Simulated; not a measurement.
# Ge (I4_1/amd): projected density of states

The task is a projected density of states, for Ge (I4_1/amd).

Computed with an electronic-structure code, driven from Python. Level of theory: DFT PBEsol, plane waves, PAW.

## Step 1: The structure

Symmetry: I4_1/amd, No. 141, tetragonal system. The conventional cell has a = 5.149 Å, b = 5.149 Å, c = 2.795 Å, α = 90.00°, β = 90.00°, γ = 90.00°. Around Ge (site symmetry -4m2) lie 6 Ge at 2.67 to 2.79 Å.

No structure file is read: the coordinates are typed or built in the script.

## Step 2: The code

ge.py

```python
"""Which atoms and shells make the states of Ge."""

import warnings

import dft as az
import matplotlib.pyplot as plt
import numpy as np

warnings.simplefilter("ignore", az.DeckWarning)

cell = (
    az.Lattice.of((-2.57449, 2.57449, 1.397413), (2.57449, -2.57449, 1.397413), (2.57449, 2.57449, -1.397413))
    .atom("Ge", (0.25, 0.75, 0.5))
    .atom("Ge", (0.5, 0.5, 0.0))
)

model = cell.calculation()
model = model.occupations("methfessel_paxton", width=0.05).basis(31 * az.Ry)
model = model.kpoints(11, center="gamma")
model = model.functional("pbesol")
model = model.scf(extra_bands=10)
model = model.density_of_states(projected=True, method="smearing", broadening_width=0.15, energy_step=0.1)
planned = model.session().plan(threads=1)
facts = planned.describe()
print("plan:", facts["n_bands"], "bands,", len(facts["kpoints_frac"]), "k-points, plane waves", facts["n_pw_range"], "grid", facts["fft_dense"])
out = planned.execute()
report = out.report

dos = out.density_of_states()
energy = np.asarray(dos.energies_ev) - dos.fermi_ev
curves = {}
for site in out.projected_density_of_states().sites:
    for shell in site.shells:
        weight = sum(np.sum(curve.g_bin_mean_per_ev, axis=0) for curve in shell.curves)
        name = f"{site.species} {shell.label}"
        curves[name] = curves.get(name, 0) + weight

window = (energy > -10) & (energy < 4)
fig, ax = plt.subplots(figsize=(5.5, 3.5))
for name, g in curves.items():
    if g[window].max() > 0.05:
        ax.plot(energy[window], g[window], label=name, lw=1)
        print(f"{name:8s} peak {g[window].max():7.3f} states/eV at {energy[window][g[window].argmax()]:6.2f} eV")
ax.set(xlabel="E - E_F (eV)", ylabel="states/eV")
ax.legend(fontsize=7)
fig.tight_layout()
fig.savefig("pdos.png", dpi=100)
```

## Step 3: Running it

On the command line:

```bash
> python ge.py
```

Output:

```text
plan: 24 bands, 126 k-points, plane waves [716, 749] grid [27, 27, 27]
Ge 4S    peak   0.719 states/eV at  -8.01 eV
Ge 4P    peak   1.075 states/eV at  -1.71 eV
```

Wall time 6 s (1 thread of Arm Neoverse V2, shared host); peak memory 0.46 GiB.

## Step 4: Size and end state of the run

The report of the run holds:

```csv
item,value
SCF cycles in all,6
k-points solved,126
plane waves,749
bands,24
valence electrons,28
free energy (eV),-8506.66278
Fermi level (eV),11.084
"lowest empty less highest filled level on the mesh, by band count (eV)",-4.714
```

## Step 5: Density of states

From dos.tsv among the run's results, states per cell in windows of 2 eV from the Fermi level (on a coarse mesh the curve is spiky, and it ends where the bands solved end):

```
from  to  states
 -10  -8    1.32
  -8  -6    1.01
  -6  -4    1.15
  -4  -2    1.61
  -2   0    1.84
   0   2    1.63
   2   4    1.92
   4   6    2.26
   6   8    2.13
```

## Step 6: What came out

| quantity | value |
| --- | --- |
| free energy | -8506.6628 eV (-4253.3314 eV/atom) |
| gap on the mesh | none |

What this shows: Filled and empty levels meet on the mesh: no gap at this level. Peaks are the largest values inside the energy window taken; deeper bands lie outside it. This isn't the structure that Ge takes at ambient conditions. Curves are summed over the cell's atoms. Only shells that the potentials hold have channels, so projections don't add up to the total, least of all where a shell is missing (p of most metals); heights and places of peaks move with the mesh. The density of states is complete only as far up as bands were computed.
